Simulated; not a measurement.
Program: an electronic-structure code.

input.yaml

```yaml
crystal:
  lattice:
    - [5.6537, 0.0, 0.0]
    - [0.0, 5.6537, 0.0]
    - [0.0, 0.0, 20.893975]
  atoms:
    - { symbol: Ga, position: [0.0, 0.0, 0.0478607] }
    - { symbol: As, position: [0.2321913, 0.28818976, 0.25141085] }
    - { symbol: Ga, position: [-0.02137871, 0.51131262, 0.1818792] }
    - { symbol: As, position: [0.25, 0.75, 0.1155082] }
    - { symbol: Ga, position: [0.48331855, -0.00141538, 0.18008379] }
    - { symbol: As, position: [0.75, 0.25, 0.1155082] }
    - { symbol: Ga, position: [0.5, 0.5, 0.0478607] }
    - { symbol: As, position: [0.77327545, 0.77039777, 0.25682227] }
    - { symbol: Ga, position: [0.05134348, -0.01299555, 0.33132307] }
    - { symbol: As, position: [0.27558571, 0.15803983, 0.54893247] }
    - { symbol: Ga, position: [0.02735172, 0.51389725, 0.45866498] }
    - { symbol: As, position: [0.29443264, 0.74838767, 0.39874849] }
    - { symbol: Ga, position: [0.57192441, -0.08077326, 0.48422113] }
    - { symbol: As, position: [0.77052291, 0.21312561, 0.39323652] }
    - { symbol: Ga, position: [0.5361022, 0.49306281, 0.3225894] }
    - { symbol: As, position: [0.796196, 0.65390513, 0.54942859] }
    - { symbol: As, position: [0.42485959, 0.52208062, 0.58144919] }
basis:
  ecutwfc: 420.0
kpoints:
  mp_grid: { grid: [3, 3, 1] }
hamiltonian:
  xc: pbe
  pseudopotentials: { kind: paw, paw: { folder: soft_1 } }
scf:
  occupations: { method: fermi_dirac, width: 0.15 }
  lower_state_search: "off"
  max_iter: 82
md:
  timestep: 3
  n_steps: 25
  ensemble: nvt_langevin
  initial_velocities: maxwell_boltzmann
  seed: 950194
  constraints: [{ sites: [0, 3, 5, 6] }]
```

Command:

```bash
$ dft run input.yaml --threads 4 --pin off --max-ram 10240MiB --backend cpu --events-out ev --progress --plain --runs-dir out
```

Problem. What does the program answer?

Solution. The input was rejected before any iteration.

```
Error: invalid value for `md.temperature`: is required — the nvt_* ensembles, npt_langevin and the maxwell_boltzmann velocity draw need a target temperature in K
```

The PBE dynamics run behind this (17 atoms in its input) lasted 0.02 s of wall time on 4 threads of Intel Xeon Platinum 8488C (Sapphire Rapids). The host was shared, and the program was a development build.
